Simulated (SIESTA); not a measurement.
# CaC2 under changes of volume

One of the cells (15.974 Å³/atom); the others are scaled copies at fixed shape and fractional positions:

```
CELL_PARAMETERS angstrom
-1.93430 1.93430 3.20211
1.93430 -1.93430 3.20211
1.93430 1.93430 -3.20211
ATOMIC_POSITIONS crystal
Ca 0.00000 0.00000 0.00000
C 0.40211 0.40211 0.00000
C 0.59789 0.59789 0.00000
```

The cell comes from a database or a generator and needn't be the stable form of this composition.

| Property | Result |
| --- | --- |
| Program | SIESTA 5.4.2 |
| Functional | LDA |
| Potentials or basis | PseudoDojo 0.4 standard (LDA files) |
| Basis | DZP (energy shift 0.003 Ry; two zetas on semicore shells; d shell added on Ca) |
| Grid cutoff | 800 Ry |
| Energy shift | 0.003 Ry |
| k mesh | 10 × 10 × 10 |
| Occupations | fermi-dirac, width 0.05 eV |
| Spin | no spin polarisation |

```tsv
volume (Å³/atom)	energy over the lowest point (meV/atom)	pressure (GPa)	gap on the mesh (eV)	largest force (eV/Å)
15.016	14.11	5.8	1.08	5.188
15.335	4.99	3.4	1.13	4.400
15.655	0.42	1.2	1.17	3.656
15.974	0.00	-0.8	1.22	2.955
16.294	3.35	-2.6	1.25	2.295
16.613	10.13	-4.2	1.29	1.672
16.933	?	?	?	?
```

Task: What does the run at 16.933 Å³/atom give?

Result: Energy over the lowest point 20.05 meV/atom; pressure -5.7 GPa; gap on the mesh 1.32 eV; largest force 1.085 eV/Å.

Worked out: A Birch-Murnaghan fit of order 3 (a polynomial in V^(-2/3)) to the other rows has its minimum at 15.85 Å³/atom with B0 = V·E''(V) = 97 GPa and B' = 3.7 at fixed shape and positions, which overstates the stiffness. It gives 20.05 meV/atom at 16.933 Å³/atom, against the run's 20.05, and -dE/dV = -5.7 GPa, against -5.7. A straight line through the other rows of the gap, of slope 2.06 eV per unit of ln V, extrapolates to 1.33 eV, against the run's 1.32.

Energies are extrapolated to zero smearing.

Caveats: the basis of atomic orbitals isn't converged, which shifts pressures, moduli and gaps; forces of over 1 eV/Å show positions far from the minimum, so gaps and moduli don't describe the material at rest.

A mesh can miss the band edges.

Run times: 7 timed runs behind this (LDA single point; inputs of 3 atoms) took 3.1 to 3.9 min of wall time each (median 3.5 min), on one thread of AMD EPYC 7571. Launch command of the longest: `siesta CaC2.fdf > CaC2.out 2>&1`. The hosts were shared with other jobs, which can slow a run.
